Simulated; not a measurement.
# HfTaCN (R3m): further runs

One crystal, HfTaCN, is run at these levels: PBEsol; tasks: band structure.

Everything below comes from runs of the program. Logs are shortened: lines on timing, memory, paths and dates and some standing lists are left out, and cuts for length are marked.

## Step 1: The cell of the first run

Symmetry: R3m, No. 160, trigonal system. The conventional cell has a = 3.194 Å, b = 3.194 Å, c = 15.716 Å, α = 90.00°, β = 90.00°, γ = 120.00°. Ta (site symmetry 3m) has 3 C at 2.21 Å and 3 N at 2.28 Å as nearest neighbours. Around Hf (site symmetry 3m) lie 3 C at 2.26 Å and 3 N at 2.30 Å. Around N (site symmetry 3m) lie 3 Ta at 2.28 Å and 3 Hf at 2.30 Å. Around C (site symmetry 3m) lie 3 Ta at 2.21 Å and 3 Hf at 2.26 Å.

The cell comes from a database or a generator and needn't be the stable form of this composition.

## Step 2: Band structure, PBEsol (strain_z_fixed_volume = 0)

input.yaml

```yaml
crystal:
  lattice:
    - [1.5969572348, 0.9220036894, 5.2386643376]
    - [-1.5969572348, 0.9220036894, 5.2386643376]
    - [0.0, -1.8440073788, 5.2386643376]
  atoms:
    - { symbol: Ta, position: [0.253661, 0.253661, 0.253661] }
    - { symbol: Hf, position: [0.747077, 0.747077, 0.747077] }
    - { symbol: "N", position: [0.501736, 0.501736, 0.501736] }
    - { symbol: C, position: [0.997526, 0.997526, 0.997526] }
kpoints:
  mp_grid: { grid: [10, 10, 10] }
  band_path:
    path:
      - [0.0, 0.0, 0.0]
      - [0.5, 0.0, 0.0]
      - [0.5, 0.1873172781, -0.1873172781]
    npoints: 6
scf:
  occupations: { method: fermi_dirac, width: 0.05 }
hamiltonian:
  xc: pbesol
  pseudopotentials: { kind: all_electron, lapw: { basis_error: 0.002 } }
output:
  forces: true
  stress: true
  eigenvalues: true
```

Potentials or basis: all-electron LAPW, scalar-relativistic.

On the command line:

```console
$ dft run input.yaml --threads 2 --pin off --max-ram 8192MiB --backend cpu --events-out ev --progress --plain --runs-dir out
```

The log of the run:

```text
Warning: RAYON_NUM_THREADS=2 ignored (pool sized by the plan → 2); use --threads N
LAPW: plane waves up to 8.993 Å⁻¹, error target 2.0e-3 eV per atom; small_component_spin mean_spin; C in spheres of 0.902 Å, 6 of its electrons in bands, Dirac shells []; N in spheres of 0.974 Å, 7 of its electrons in bands, Dirac shells []; Hf in spheres of 1.319 Å, 42 of its electrons in bands, Dirac shells []; Ta in spheres of 1.305 Å, 43 of its electrons in bands, Dirac shells [] (how accurate: hamiltonian.pseudopotentials.lapw.basis_error, Limitations)
Engine: dft, aarch64-unknown-linux-gnu
Pseudopotentials: kind: all_electron
Pseudopotential: Ta, LAPW, valence charge 43, lapw/all_electron/scalar/gaussian/Ta, Koelling and Harmon's equation, gaussian nucleus
Pseudopotential: Hf, LAPW, valence charge 42, lapw/all_electron/scalar/gaussian/Hf, Koelling and Harmon's equation, gaussian nucleus
Pseudopotential: N, LAPW, valence charge 7, lapw/all_electron/scalar/gaussian/N, Koelling and Harmon's equation, gaussian nucleus
Pseudopotential: C, LAPW, valence charge 6, lapw/all_electron/scalar/gaussian/C, Koelling and Harmon's equation, gaussian nucleus
Functional definition: PBEsol
  exchange = pbesol_x
  correlation = pbesol_c
Crystal: 4 atoms, lattice volume = 46.280 Å³
Basis set: ecut = 308.1175583151374 eV, 555 PW (Γ), FFT grids on a1−a3, a2−a3, a3, exchange–correlation at level 2
Bands: 59, of which v1, the nominal top of the filled ones, is band 49 counted from 1 (48 counted from 0)
Symmetry: 6 space group operations
Space group: R3m (ITA 160), of the structure as read, at distance tolerance 3.6e-5 Å
k-points: 116 of 1000 (time reversal used)
Non-local potential: Ta, projectors of the file, none
Non-local potential: Hf, projectors of the file, none
Non-local potential: N, projectors of the file, none
Non-local potential: C, projectors of the file, none
[... 17 lines left out ...]
SCF iter  12: F=—  HF=-837092.376282 eV  |F-HF|=—  |Δ(HF+E_count)|=   4.66e-7  Δρ=2.57e-5  dr2=6.41e-7  ethr=6.18e-9  ⟨swp⟩=2.0  Hψ=20321  notcnv=0
iter 13 solved again at ethr=3.48e-11 eV; its pass at ethr=6.54e-10 eV (dr2=3.41e-8 eV) is discarded
SCF iter  13: F=—  HF=-837092.376282 eV  |F-HF|=—  |Δ(HF+E_count)|=   4.20e-8  Δρ=8.57e-6  dr2=3.41e-8  ethr=3.48e-11  ⟨swp⟩=2.0  Hψ=34418  notcnv=0
SCF iter  14: F=-837092.376282 eV  HF=-837092.376282 eV  |F-HF|=2.70e-8  |Δ(HF+E_count)|=   7.68e-8  Δρ=6.90e-6  dr2=2.37e-8  ethr=3.48e-11  ⟨swp⟩=2.0  Hψ=20321  notcnv=0
SCF 1 converged in 14 iterations: F = -837092.376282 eV  dr2 = 2.37e-8
NSCF: frozen V_eff on 13 k-points
SCF converged after 14 iterations
Free energy (F): -837092.376282 eV
Harris-Foulkes:  -837092.376282 eV  (|F-HF|=2.70e-8)
Internal energy: -837092.367908 eV  (E = F + TS)
E sigma→0 (E₀):  -837092.372095 eV
Entropy (-TS):   -0.008374 eV (-2.093 meV/atom)
Fermi energy:    23.711852 eV
--- Per-component energies (eV) ---
  E_band       = -9000.505624
  E_kinetic    = 932561.041611
  E_xc         = -17114.225126
  E_electrostatic = -1752539.184393  (all electrons and nuclei)
  E_smearing   = -0.008374  (= −TS)
  E_closure    = 0.000000  (closes the sum)
  E_atoms      = -837050.906893  (free atoms, spherical and without spin; not in F)
  Σ components = -837092.376282   (vs F -837092.376282, Δ=0.00e0)
  Basis errors (estimates in eV, not in F): energy 6.8e-4 per atom: plane waves 6.2e-4 (3.5e-4 summed), levels above the bands 4.9e-64, relativity 4.8e-8, radial functions 6.2e-5, core shells 3.5e-7; eigenvalues (radial functions only) 7.8e-6; not estimated: angular momenta, meshes, grids; target (lapw.basis_error) 2.0e-3; muffin-tin radii C 0.902 Å, N 0.974 Å, Hf 1.319 Å, Ta 1.305 Å
--- Forces (eV/Å), atoms counted from 1 ---
  atom   1  Ta     0.00000000     0.00000000    -0.15204095
  atom   2  Hf    -0.00000000    -0.00000000     0.08621612
  atom   3  N     -0.00000000    -0.00000000     0.11792821
  atom   4  C      0.00000000     0.00000000    -0.05208616
  max |Σ_I F_I| component: 1.72e-5 eV/Å
--- Stress (GPa, compression-positive) ---
       -8.250761       0.000000      -0.000000
        0.000000      -8.250761      -0.000000
       -0.000000      -0.000000      -7.661246
  P = ⅓ Tr σ = -8.0543 GPa (-80.543 kbar)
--- Band table (eV; the first three rows and the last of 116) ---
  k-point 0: bands = ["-372.1059", "-372.1059", "-372.0995", "-352.4276", "-349.6507", "-349.6409", "-349.6409", "-240.5366", "-193.8871", "-193.8871", "-193.8790", "-193.8790", "-193.8790", "-177.7340", "-177.7298", "-177.7298", "-177.7220", "-177.7220", "-45.1449", "-38.5217", "-11.7728", "-11.4984", "-11.4984", "-7.4117", "-6.9817", "-6.9817", "3.0057", "3.0372", "3.0372", "3.0443", "3.0575", "3.0575", "3.0604", "7.2036", "11.3116", "11.5360", "11.5360", "11.5373", "11.5747", "11.5747", "11.6231", "12.3158", "15.2123", "18.1088", "18.1088", "21.9343", "22.0905", "22.0905", "22.9493", "22.9493", "23.0318", "25.1257", "25.1257", "26.9657", "27.2204", "27.2204", "27.6887", "29.3120", "33.1011"]
  k-point 1: bands = ["-372.1059", "-372.1059", "-372.0995", "-352.4276", "-349.6507", "-349.6409", "-349.6409", "-240.5366", "-193.8871", "-193.8871", "-193.8790", "-193.8790", "-193.8790", "-177.7340", "-177.7298", "-177.7298", "-177.7220", "-177.7220", "-45.1424", "-38.5179", "-11.7620", "-11.5459", "-11.5091", "-7.4024", "-7.0523", "-6.9969", "3.0087", "3.0364", "3.0384", "3.0456", "3.0561", "3.0568", "3.0582", "7.3526", "11.3164", "11.5357", "11.5395", "11.5410", "11.5702", "11.5737", "11.6161", "12.2232", "15.4999", "18.2173", "18.2285", "20.7801", "21.3742", "21.4859", "22.8586", "23.6309", "23.6860", "25.4567", "25.9370", "26.4378", "27.1474", "27.3951", "28.3495", "30.1559", "32.5706"]
  k-point 2: bands = ["-372.1059", "-372.1059", "-372.0995", "-352.4276", "-349.6507", "-349.6409", "-349.6409", "-240.5366", "-193.8871", "-193.8871", "-193.8790", "-193.8790", "-193.8790", "-177.7340", "-177.7298", "-177.7298", "-177.7220", "-177.7220", "-45.1360", "-38.5078", "-11.7339", "-11.6680", "-11.5368", "-7.3779", "-7.2321", "-7.0363", "3.0164", "3.0344", "3.0416", "3.0489", "3.0499", "3.0525", "3.0574", "7.7090", "11.3486", "11.5398", "11.5483", "11.5510", "11.5598", "11.5711", "11.5991", "12.1036", "16.1775", "18.3226", "18.4771", "19.1492", "20.4482", "20.7679", "22.6532", "24.6131", "24.6939", "25.5985", "26.2486", "26.7983", "27.2133", "27.6535", "30.2731", "30.7902", "32.6297"]
  k-point 115: bands = ["-372.1059", "-372.1059", "-372.0995", "-352.4276", "-349.6507", "-349.6409", "-349.6409", "-240.5366", "-193.8871", "-193.8871", "-193.8790", "-193.8790", "-193.8790", "-177.7340", "-177.7298", "-177.7298", "-177.7220", "-177.7220", "-45.1448", "-38.5219", "-11.7504", "-11.4983", "-11.4983", "-7.4628", "-6.9823", "-6.9823", "3.0056", "3.0369", "3.0369", "3.0441", "3.0573", "3.0573", "3.0604", "7.6538", "10.9409", "11.5322", "11.5322", "11.5358", "11.5431", "11.5730", "11.5730", "11.6231", "17.9615", "18.3919", "18.9345", "18.9345", "19.9979", "19.9979", "23.9379", "23.9379", "24.1489", "24.6935", "25.5416", "25.5416", "28.2592", "28.2592", "30.0282", "30.2705", "30.2705"]
```

bands.tsv:

```text
[... 22 lines left out ...]
```

Wall time 2 min (2 threads of Arm Neoverse V2, shared host); peak memory 0.9 GiB.

Results:

* Free energy: -837092.3763 eV
* Pressure: -8.1 GPa
* Largest force: 0.152 eV/Å
* Band gap along the path: none (metal or under the smearing width)

Forces on the atoms (eV/Å):
```
Ta   0.000  0.000 -0.152
Hf   0.000  0.000  0.086
N    0.000  0.000  0.118
C    0.000  0.000 -0.052
```

Stress tensor (GPa, compression positive):
```
-8.25  0.00  0.00
 0.00 -8.25  0.00
 0.00  0.00 -7.66
```

Levels at the corners of the path, in eV from the Fermi level:
```
point  band 46  band 47  band 48  band 49  band 50  band 51  band 52  band 53
    Γ    -1.78    -1.62    -1.62    -0.76    -0.76    -0.68     1.41     1.41
    L    -4.87    -4.49    -3.73    -1.16     0.32     2.92     3.16     4.85
   B1    -4.97    -4.66    -4.03     0.23     0.62     2.17     3.50     4.05
```

Caveat: spin-orbit coupling is left out, which moves the levels of the heavy elements.

## Step 3: Band structure, PBEsol, 11.57 Å³/atom (strain_z_fixed_volume = -0.04)

Changes to input.yaml since step 2:

```diff
@@ -2,5 +2,5 @@
   lattice:
-    - [1.5969572348, 0.9220036894, 5.2386643376]
-    - [-1.5969572348, 0.9220036894, 5.2386643376]
-    - [0.0, -1.8440073788, 5.2386643376]
+    - [1.6298876526, 0.941016075, 5.0291177641]
+    - [-1.6298876526, 0.941016075, 5.0291177641]
+    - [0.0, -1.88203215, 5.0291177641]
   atoms:
@@ -16,3 +16,3 @@
       - [0.5, 0.0, 0.0]
-      - [0.5, 0.1873172781, -0.1873172781]
+      - [0.5, 0.1900076536, -0.1900076536]
     npoints: 6
```

Potentials or basis: all-electron LAPW, scalar-relativistic.

On the command line:

```console
$ dft run input.yaml --threads 2 --pin off --max-ram 8192MiB --backend cpu --events-out ev --progress --plain --runs-dir out
```

Run time: 2 min. Hardware: 2 threads of Arm Neoverse V2, shared host; peak memory 0.89 GiB.

The run converged. Its results:

- Free energy: -837092.2602 eV
- Pressure: -7.8 GPa
- Largest force: 0.416 eV/Å
- Band gap along the path: none (metal or under the smearing width)

Caveat: spin-orbit coupling is left out, which moves the levels of the heavy elements.

## Step 4: Band structure, PBEsol, 11.57 Å³/atom (strain_z_fixed_volume = -0.02)

Changes to input.yaml since step 3:

```diff
@@ -2,5 +2,5 @@
   lattice:
-    - [1.6298876526, 0.941016075, 5.0291177641]
-    - [-1.6298876526, 0.941016075, 5.0291177641]
-    - [0.0, -1.88203215, 5.0291177641]
+    - [1.6131704143, 0.9313643729, 5.1338910508]
+    - [-1.6131704143, 0.9313643729, 5.1338910508]
+    - [0.0, -1.8627287459, 5.1338910508]
   atoms:
@@ -16,3 +16,3 @@
       - [0.5, 0.0, 0.0]
-      - [0.5, 0.1900076536, -0.1900076536]
+      - [0.5, 0.1886075792, -0.1886075792]
     npoints: 6
```

On the command line:

```console
$ dft run input.yaml --threads 2 --pin off --max-ram 8192MiB --backend cpu --events-out ev --progress --plain --runs-dir out
```

It took 2 min on 2 threads of Arm Neoverse V2, shared host; peak memory 0.9 GiB.

It converged, with:

```
Free energy             : -837092.3463 eV
Pressure                : -8.0 GPa
Largest force           : 0.274 eV/Å
Band gap along the path : none (metal or under the smearing width)
```

Caveat: spin-orbit coupling is left out, which moves the levels of the heavy elements.
